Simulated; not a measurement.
# An interface of Al on GaAs, part 2 of 2

This session takes GaAs and sets out to build the interface, and read its line-up and energy.

DFT PBE, scalar-relativistic, plane waves, PAW. The steps go on from the part before.

### 4 The substrate alone at its places in the stack

The input, input.yaml:

```yaml
crystal:
  lattice:
    - [4.0626003656, 0.0, 0.0]
    - [0.0, 4.0626003656, 0.0]
    - [0.0, 0.0, 28.7128883116]
  atoms:
    - { symbol: As, position: [0.0007162463, 0.5, 0.2611047108] }
    - { symbol: Ga, position: [0.5007227831, 0.5, 0.3100844208] }
    - { symbol: As, position: [0.5006904471, 0.0, 0.362504483] }
    - { symbol: Ga, position: [0.0006903145, 0.0, 0.410838139] }
    - { symbol: As, position: [0.0007314078, 0.5, 0.463162159] }
    - { symbol: Ga, position: [0.5007547546, 0.5, 0.5123926655] }
basis:
  ecutwfc: 420
kpoints:
  mp_grid: { grid: [9, 9, 1] }
hamiltonian:
  xc: pbe
scf:
  occupations: { method: gaussian, width: 0.1 }
output:
  forces: true
  stress: true
  eigenvalues: true
  write_density: true
  write_potential: true
  elf: true
  volumetric_format: npy
efield:
  axis: 3
  dipole_correction: true
  ramp_width: 0.04
```

Started as:

```
dft run input.yaml --threads 4 --pin off --max-ram 10240MiB --backend cpu --events-out ev --progress --plain --runs-dir out
```

Standard output:

```text
Warning: RAYON_NUM_THREADS=4 ignored (pool sized by the plan → 4); use --threads N
Engine: dft, aarch64-unknown-linux-gnu
Pseudopotentials: kind: paw
Pseudopotential: As, paw, valence charge 15, recommended cutoff 420 eV (normal), As.paw
Pseudopotential: Ga, paw, valence charge 13, recommended cutoff 420 eV (normal), Ga.paw
Functional definition: PBE
  parameter kappa = 0.804
  parameter beta = 0.06672455060314922
  exchange = pbe_x(kappa = kappa, mu = beta*pi^2/3)
  correlation = pbe_c(beta = beta)
Crystal: 6 atoms, lattice volume = 473.898 Å³
Basis set: ecut = 420 eV, 9303 PW (Γ), exchange–correlation on 60×60×384 points (8 copies of the dense FFT grid, shifted against one another)
Bands: 51, of which v1, the nominal top of the filled ones, is band 42 counted from 1 (41 counted from 0)
Symmetry: 2 space group operations
Space group: Pm (ITA 6), of the structure as read, at distance tolerance 7.8e-5 Å
k-points: 25 of 81 (time reversal used)
Non-local potential: As, projectors of the file, l = 0: 2, l = 1: 2, l = 2: 3, l = 3: 1
Non-local potential: Ga, projectors of the file, l = 0: 2, l = 1: 2, l = 2: 3, l = 3: 1
PAW form: soft (Blöchl's): semilocal exchange-correlation on the pseudo side does not see the compensation charge
PAW one-centre angular grid: As, 590 points (default); XC on 64 Gauss nodes
PAW one-centre angular grid: Ga, 590 points (default); XC on 64 Gauss nodes
Initial density: superposition of atomic densities (neutral atoms: chi_scale 0, normalization atom), corrected by the library's trained network
Initial wavefunctions: pseudopotential atomic-orbital guess
Functional: x = pbe(κ = 0.804, μ = 0.2195149727645171), c = pbe(β = 0.06672455060314922)
SCF iter   1: F=—  HF=-25916.602028 eV  |F-HF|=—  |Δ(HF+E_count)|=         —  Δρ=2.19e-3  dr2=4.81e-1  ethr=1.77e-3  p=0.104 e·Å  D=3.96e-2 V/Å  ΔV_dip=-1.14 eV  dr2_dipole=1.59e-1  V_vac-E_F(+/−)=4.48/5.61 eV  ⟨swp⟩=7.5  Hψ=5003  notcnv=0  defer=4
efield: sawtooth ramp at fractional position 0.8667 (placed from the atoms, in the widest stretch of the axis that holds none; the zero of the levels goes with the place), width 0.0400; the density the first Hamiltonian is built on has a dipole p = 0.104 e·Å; the dipole correction subtracts the counter field D = 3.96e-2 V/Å, which shifts the + side's vacuum level by -1.14 eV against the − side's; the planar-averaged density in the ramp window peaks in size at 3.3e-7 e/Å³
preconditioner: auto → LDOS  [metal: Δε(μ)=0.039 eV  Ē_g=13.662 eV  σ=0.100 eV  W_gap=0.22  n_scr=70 (ndim 8)  ℏωp=12.5 eV  f_vac=0.643  D(μ)=3.13/eV (n_scr^D=8)  β→1.0]
SCF iter   2: F=—  HF=-25916.579845 eV  |F-HF|=—  |Δ(HF+E_count)|=   2.22e-2  Δρ=1.24e-3  dr2=2.28e-2  ethr=5.73e-4  p=0.116 e·Å  D=4.42e-2 V/Å  ΔV_dip=-1.27 eV  dr2_dipole=3.77e-3  V_vac-E_F(+/−)=4.45/5.71 eV  ⟨swp⟩=2.2  Hψ=1607  notcnv=0  defer=83
SCF iter   3: F=—  HF=-25916.578540 eV  |F-HF|=—  |Δ(HF+E_count)|=   1.30e-3  Δρ=7.56e-4  dr2=4.27e-3  ethr=2.71e-5  p=0.116 e·Å  D=4.44e-2 V/Å  ΔV_dip=-1.27 eV  dr2_dipole=1.04e-4  V_vac-E_F(+/−)=4.44/5.72 eV  ⟨swp⟩=2.0  Hψ=1974  notcnv=0  defer=83
SCF iter   4: F=—  HF=-25916.576534 eV  |F-HF|=—  |Δ(HF+E_count)|=   2.01e-3  Δρ=2.33e-4  dr2=4.95e-4  ethr=5.09e-6  p=0.116 e·Å  D=4.44e-2 V/Å  ΔV_dip=-1.28 eV  dr2_dipole=3.38e-5  V_vac-E_F(+/−)=4.44/5.71 eV  ⟨swp⟩=2.0  Hψ=1864  notcnv=0  defer=83
SCF iter   5: F=—  HF=-25916.576574 eV  |F-HF|=—  |Δ(HF+E_count)|=   4.03e-5  Δρ=1.15e-4  dr2=1.88e-4  ethr=5.90e-7  p=0.117 e·Å  D=4.48e-2 V/Å  ΔV_dip=-1.29 eV  dr2_dipole=2.51e-5  V_vac-E_F(+/−)=4.43/5.71 eV  ⟨swp⟩=2.0  Hψ=1616  notcnv=0  defer=83
SCF iter   6: F=—  HF=-25916.576565 eV  |F-HF|=—  |Δ(HF+E_count)|=   9.41e-6  Δρ=5.74e-5  dr2=7.51e-5  ethr=2.24e-7  p=0.118 e·Å  D=4.50e-2 V/Å  ΔV_dip=-1.29 eV  dr2_dipole=1.53e-5  V_vac-E_F(+/−)=4.42/5.71 eV  ⟨swp⟩=2.0  Hψ=1591  notcnv=0  defer=83
SCF iter   7: F=—  HF=-25916.576649 eV  |F-HF|=—  |Δ(HF+E_count)|=   8.46e-5  Δρ=2.67e-5  dr2=1.09e-5  ethr=8.94e-8  p=0.118 e·Å  D=4.50e-2 V/Å  ΔV_dip=-1.29 eV  dr2_dipole=1.46e-6  V_vac-E_F(+/−)=4.42/5.71 eV  ⟨swp⟩=2.1  Hψ=1767  notcnv=0  defer=83
SCF iter   8: F=—  HF=-25916.576648 eV  |F-HF|=—  |Δ(HF+E_count)|=   1.35e-6  Δρ=1.21e-5  dr2=3.13e-6  ethr=1.29e-8  p=0.118 e·Å  D=4.50e-2 V/Å  ΔV_dip=-1.29 eV  dr2_dipole=7.79e-7  V_vac-E_F(+/−)=4.42/5.71 eV  ⟨swp⟩=2.0  Hψ=1848  notcnv=0  defer=83
SCF iter   9: F=—  HF=-25916.576648 eV  |F-HF|=—  |Δ(HF+E_count)|=   3.54e-7  Δρ=3.93e-6  dr2=2.99e-7  ethr=3.73e-9  p=0.118 e·Å  D=4.50e-2 V/Å  ΔV_dip=-1.29 eV  dr2_dipole=3.71e-8  V_vac-E_F(+/−)=4.42/5.71 eV  ⟨swp⟩=2.0  Hψ=1847  notcnv=0  defer=83
SCF iter  10: F=-25916.576648 eV  HF=-25916.576648 eV  |F-HF|=1.13e-10  |Δ(HF+E_count)|=   9.43e-8  Δρ=1.64e-6  dr2=4.79e-8  ethr=1.19e-10  p=0.118 e·Å  D=4.50e-2 V/Å  ΔV_dip=-1.29 eV  dr2_dipole=9.24e-11  V_vac-E_F(+/−)=4.42/5.71 eV  ⟨swp⟩=18.5  Hψ=9209  notcnv=0
SCF 1 converged in 10 iterations: F = -25916.576648 eV  dr2 = 4.79e-8
WARN: The output density's exchange-correlation potential varies sharply where the density is thin. Do not read a vacuum level from v_tot or v_xc, or from such a field of the output density. On a cell that repeats whose density bears no net charge and no dipole along the vacuum's axis use v_es (v_loc + v_h of the components); under efield.dipole_correction with no amplitude use v_es + v_field, which holds any external_charges[].barrier, or the levels of the report's work_function block, which leave it out; under a non-zero efield.amplitude the vacuum is tilted and has no level; on a cell that repeats and bears such a dipole with no correction it is tilted too, and efield.dipole_correction with no amplitude gives each side of its ramp a level where efield: is served; in a cell that repeats whose density bears a net charge (total_charge, or a fill off its count) it is curved and has none; of a slab under crystal.periodic whose density bears no net charge use v_es, which has a level on each side, short of where the two are joined; of another it falls or rises all the way out and has none; of a slab beside external_charges read slab_vacuum_level instead, which it has where they leave it neutral. The grid or the basis barely resolves most such structure, and the values can differ between equally converged runs; as a rule a tighter scf.convergence.dr2_threshold does not remove it. Where the density itself ripples (under the LDA too) a higher basis.ecutwfc lessens it. The files hold the spikes' plane waves up to the density's cutoff. Files: v_tot_of_output_density and the like, and their columns of v_z.tsv (output.write_potential); v_xc_of_output_density and the like, and their columns of v_comp_z.tsv (output.write_potential_components). Measured: with its Gaussian average of σ = 0.25 Å subtracted twice, the exchange-correlation potential is over 0.1 eV at 18 of the grid points where the equally averaged density (valence and model cores) is under 1e-3 e/Å³, and 0.190 eV at the most among them, at an averaged density of 9.1e-4 e/Å³. The input density's (outcome.potential() and, of a run that writes arrays, v_tot and v_xc) is over 0.1 eV, so measured, at 18 points of its own thin density, 0.189 eV at the most. See output.write_potential in the manual, Limitations
SCF converged after 10 iterations
Free energy (F): -25916.576648 eV
Harris-Foulkes:  -25916.576648 eV  (|F-HF|=1.13e-10)
Internal energy: -25916.561823 eV  (E = F + TS)
E sigma→0 (E₀):  -25916.569235 eV
Entropy (-TS):   -0.014825 eV (-2.471 meV/atom)
Fermi energy:    -1.284970 eV
Dipole field:    D = 0.044978 V/Å  (p = 0.117793 e·Å, saw-weighted, corrected)
Work function:   Φ+ = 4.4226 eV   Φ− = 5.7141 eV
Levels:          The Fermi level and band energies are counted from a zero that moves with the ramp; work functions are not
--- Per-component energies (eV) ---
  E_band       = -1708.868032
  E_kinetic    = 649.653895
  E_local      = -102676.587557  (includes V_loc(G=0)·N_el)
  E_nonlocal   = -742.309035
  E_hartree    = 50996.753546
  E_xc         = -441.406422
  E_vxc        = -406.288746  (∫ρ·V_xc dr)
  E_paw        = -11465.794053  (= ΣΔE_a)
  E_vpaw       = -527.082761  (= ΣTr[D̂ρ^β])
  E_aug_tail   = -0.000341  (compensation charges beyond the density's cutoff)
  E_efield     = 0.002649  (sawtooth field / dipole correction)
  E_vefield    = 0.201883  (∫n·V_field dr)
  E_ewald      = 37763.125495
  E_smearing   = -0.014825  (= −TS)
  E_closure    = -0.000000  (closes the sum)
  Σ components = -25916.576648   (vs F -25916.576648, Δ=0.00e0)
--- Forces (eV/Å), atoms counted from 1 ---
  atom   1  As     0.00010868     0.00000000     0.10954857
  atom   2  Ga    -0.00017907     0.00000000    -0.13699067
  atom   3  As     0.00012359     0.00000000     0.02868122
  atom   4  Ga     0.00000324     0.00000000    -0.00642339
  atom   5  As     0.00061640     0.00000000    -0.32270958
  atom   6  Ga    -0.00067279     0.00000000     0.32788181
  max |Σ_I F_I| component: 1.21e-5 eV/Å
--- Stress (GPa, compression-positive) ---
        0.041039       0.000000      -0.000391
        0.000000      -0.514992       0.000000
       -0.000391       0.000000       0.120636
  P = ⅓ Tr σ = -0.1178 GPa (-1.178 kbar)
--- Band table (eV; the first three rows and the last of 25) ---
  k-point 0: bands = ["-36.5995", "-36.5947", "-36.5803", "-36.5326", "-36.5245", "-36.3828", "-36.3785", "-36.3632", "-36.3541", "-36.3526", "-36.1376", "-36.1053", "-36.0863", "-35.9897", "-35.9830", "-16.1423", "-16.0819", "-16.0552", "-16.0331", "-16.0304", "-16.0226", "-15.9963", "-15.9953", "-15.9734", "-15.9634", "-15.5034", "-15.4719", "-15.4259", "-15.4100", "-15.3731", "-13.3227", "-12.3957", "-11.1563", "-7.2658", "-5.3100", "-3.4731", "-3.3181", "-3.0347", "-2.5425", "-2.2306", "-1.5137", "-0.8806", "-0.2766", "0.3763", "0.6536", "1.1068", "1.2506", "2.0133", "2.3509", "3.0227", "3.2462"]
  k-point 1: bands = ["-36.5994", "-36.5947", "-36.5803", "-36.5325", "-36.5245", "-36.3828", "-36.3785", "-36.3632", "-36.3540", "-36.3526", "-36.1375", "-36.1053", "-36.0863", "-35.9897", "-35.9830", "-16.1426", "-16.0796", "-16.0554", "-16.0359", "-16.0311", "-16.0218", "-15.9960", "-15.9956", "-15.9733", "-15.9638", "-15.5044", "-15.4728", "-15.4258", "-15.4095", "-15.3739", "-13.2427", "-12.3407", "-11.1494", "-7.2160", "-5.4567", "-3.7043", "-3.5213", "-3.4056", "-2.5061", "-2.0268", "-1.5230", "-1.1641", "-0.4163", "0.5073", "0.8081", "1.1878", "1.6009", "2.1134", "2.5002", "3.1159", "3.3125"]
  k-point 2: bands = ["-36.5993", "-36.5948", "-36.5803", "-36.5323", "-36.5246", "-36.3828", "-36.3785", "-36.3633", "-36.3536", "-36.3527", "-36.1373", "-36.1054", "-36.0864", "-35.9897", "-35.9830", "-16.1439", "-16.0741", "-16.0558", "-16.0424", "-16.0328", "-16.0199", "-15.9979", "-15.9935", "-15.9732", "-15.9650", "-15.5100", "-15.4714", "-15.4253", "-15.4084", "-15.3761", "-13.0144", "-12.1974", "-11.1480", "-7.1075", "-5.8942", "-4.6812", "-3.8105", "-3.2135", "-2.4162", "-1.8811", "-1.7187", "-1.5612", "-0.7698", "0.3330", "0.8039", "1.2339", "1.8028", "2.9490", "3.3710", "3.4927", "3.6452"]
  k-point 24: bands = ["-36.5988", "-36.5950", "-36.5806", "-36.5309", "-36.5250", "-36.3831", "-36.3776", "-36.3635", "-36.3530", "-36.3527", "-36.1364", "-36.1057", "-36.0864", "-35.9900", "-35.9822", "-16.1336", "-16.0833", "-16.0758", "-16.0495", "-16.0445", "-16.0111", "-16.0070", "-15.9807", "-15.9710", "-15.9466", "-15.5142", "-15.4745", "-15.4366", "-15.3903", "-15.3749", "-11.5752", "-11.3160", "-10.4551", "-7.7453", "-7.2019", "-7.0998", "-4.3868", "-4.2172", "-3.8519", "-3.6043", "-2.1173", "-1.9710", "-1.5225", "-0.8552", "1.3350", "1.5193", "2.1319", "2.1800", "3.8510", "4.1910", "4.6789"]
```

It took 18 s on 4 threads of Arm Neoverse V2, shared host; peak memory 1.1 GiB.

From the log: work function 4.42 eV (top face), 5.71 eV (bottom face); dipole along +c 0.118 e·Å per cell.

### 5 The film alone at its places in the stack

The input, input.yaml:

```yaml
crystal:
  lattice:
    - [4.0626003656, 0.0, 0.0]
    - [0.0, 4.0626003656, 0.0]
    - [0.0, 0.0, 28.7128883116]
  atoms:
    - { symbol: Al, position: [0.0029203883, 0.0, 0.5932717394] }
    - { symbol: Al, position: [0.502971783, 0.5, 0.5998225172] }
    - { symbol: Al, position: [0.5038598235, 0.0, 0.6676558739] }
    - { symbol: Al, position: [0.0035591865, 0.5, 0.667496988] }
    - { symbol: Al, position: [0.0049077086, 0.0, 0.7389946129] }
    - { symbol: Al, position: [0.5043594133, 0.5, 0.7408072295] }
basis:
  ecutwfc: 420
kpoints:
  mp_grid: { grid: [9, 9, 1] }
hamiltonian:
  xc: pbe
scf:
  occupations: { method: gaussian, width: 0.1 }
output:
  forces: true
  stress: true
  eigenvalues: true
efield:
  axis: 3
  dipole_correction: true
  ramp_width: 0.04
```

Started as:

```
dft run input.yaml --threads 4 --pin off --max-ram 10240MiB --backend cpu --events-out ev --progress --plain --runs-dir out
```

Standard output:

```text
[... 29 lines left out ...]
SCF 1 converged in 6 iterations: F = -3223.058815 eV  dr2 = 8.06e-9
SCF converged after 6 iterations
Free energy (F): -3223.058815 eV
Harris-Foulkes:  -3223.058815 eV  (|F-HF|=2.15e-8)
Internal energy: -3223.048199 eV  (E = F + TS)
E sigma→0 (E₀):  -3223.053507 eV
Entropy (-TS):   -0.010616 eV (-1.769 meV/atom)
Fermi energy:    -1.777057 eV
Dipole field:    D = 0.000063 V/Å  (p = 0.000166 e·Å, saw-weighted, corrected)
Work function:   Φ+ = 4.4140 eV   Φ− = 4.4158 eV
Levels:          The Fermi level and band energies are counted from a zero that moves with the ramp; work functions are not
--- Per-component energies (eV) ---
  E_band       = -102.034170
  E_kinetic    = 124.722184
  E_local      = -5176.792488  (includes V_loc(G=0)·N_el)
  E_nonlocal   = 63.388194
  E_hartree    = 2536.558408
  E_xc         = -231.838256
  E_vxc        = -164.884557  (∫ρ·V_xc dr)
  E_paw        = -2803.510060  (= ΣΔE_a)
  E_vpaw       = -21.586946  (= ΣTr[D̂ρ^β])
  E_aug_tail   = -0.000012  (compensation charges beyond the density's cutoff)
  E_efield     = 0.000000  (sawtooth field / dipole correction)
  E_vefield    = -0.000032  (∫n·V_field dr)
  E_ewald      = 2264.423830
  E_smearing   = -0.010616  (= −TS)
  E_closure    = 0.000000  (closes the sum)
  Σ components = -3223.058815   (vs F -3223.058815, Δ=0.00e0)
--- Forces (eV/Å), atoms counted from 1 ---
  atom   1  Al     0.00132608     0.00000000     0.10856162
  atom   2  Al     0.00274589     0.00000000    -0.35217484
  atom   3  Al    -0.00102652     0.00000000     0.10560079
  atom   4  Al     0.00174420     0.00000000     0.12152083
  atom   5  Al    -0.00747927     0.00000000     0.06156223
  atom   6  Al     0.00268967     0.00000000    -0.04507090
  max |Σ_I F_I| component: 2.61e-7 eV/Å
--- Stress (GPa, compression-positive) ---
       -1.385298       0.000000      -0.006036
        0.000000      -1.387810       0.000000
       -0.006036       0.000000       0.163807
  P = ⅓ Tr σ = -0.8698 GPa (-8.698 kbar)
--- Band table (eV; the first three rows and the last of 25) ---
  k-point 0: bands = ["-11.9497", "-9.7622", "-6.5158", "-3.8722", "-3.8719", "-3.5442", "-2.6795", "-2.3316", "-1.8379", "-1.8378", "-0.4229", "-0.3137", "0.2330", "1.2027", "1.2028"]
  k-point 1: bands = ["-11.8396", "-9.6532", "-6.4081", "-5.1150", "-3.7708", "-3.4328", "-3.0147", "-2.4122", "-1.7368", "-1.0672", "-0.2732", "0.0466", "0.3438", "0.9852", "1.3013"]
  k-point 2: bands = ["-11.5097", "-9.3270", "-6.6602", "-6.0823", "-4.5309", "-3.4668", "-3.1228", "-2.0839", "-1.4335", "-1.3806", "-0.0145", "0.6196", "1.0363", "1.1077", "1.5960"]
  k-point 24: bands = ["-8.4701", "-7.5612", "-7.4389", "-6.5378", "-6.3217", "-5.4698", "-5.2582", "-4.4149", "-3.1562", "-2.5399", "-1.7133", "-1.1075", "-0.2989", "0.2200", "1.3727"]
```

Run time: 3.3 s. Hardware: 4 threads of Arm Neoverse V2, shared host; peak memory 0.64 GiB.

Read from this run: work function 4.41 eV.

### 6 Line-up and energies

| quantity | value |
| --- | --- |
| distance across the interface | 2.32 Å |
| slope of the mean potential in base and film | -0.188, +0.090 eV/Å |
| excess energy, interface and two free faces | 3.55 J/m² |
| work of separation, rigid parts | 1.27 J/m² |

### 7 What came out

What follows sums up all 2 parts.

```
                                                      quantity      value
excess energy, interface and two free faces (shift (0.5, 0.5))  3.55 J/m²
            work of separation, rigid parts (shift (0.5, 0.5))  1.27 J/m²
```

What this shows: The running mean of the potential is not flat in the middle of the layers, so no offset or barrier is read from so thin a stack. Against the base's bulk and the strained film's bulk the cell costs 3.55 J/m² for the interface and two free faces. Pulling the frozen parts apart takes 1.27 J/m².
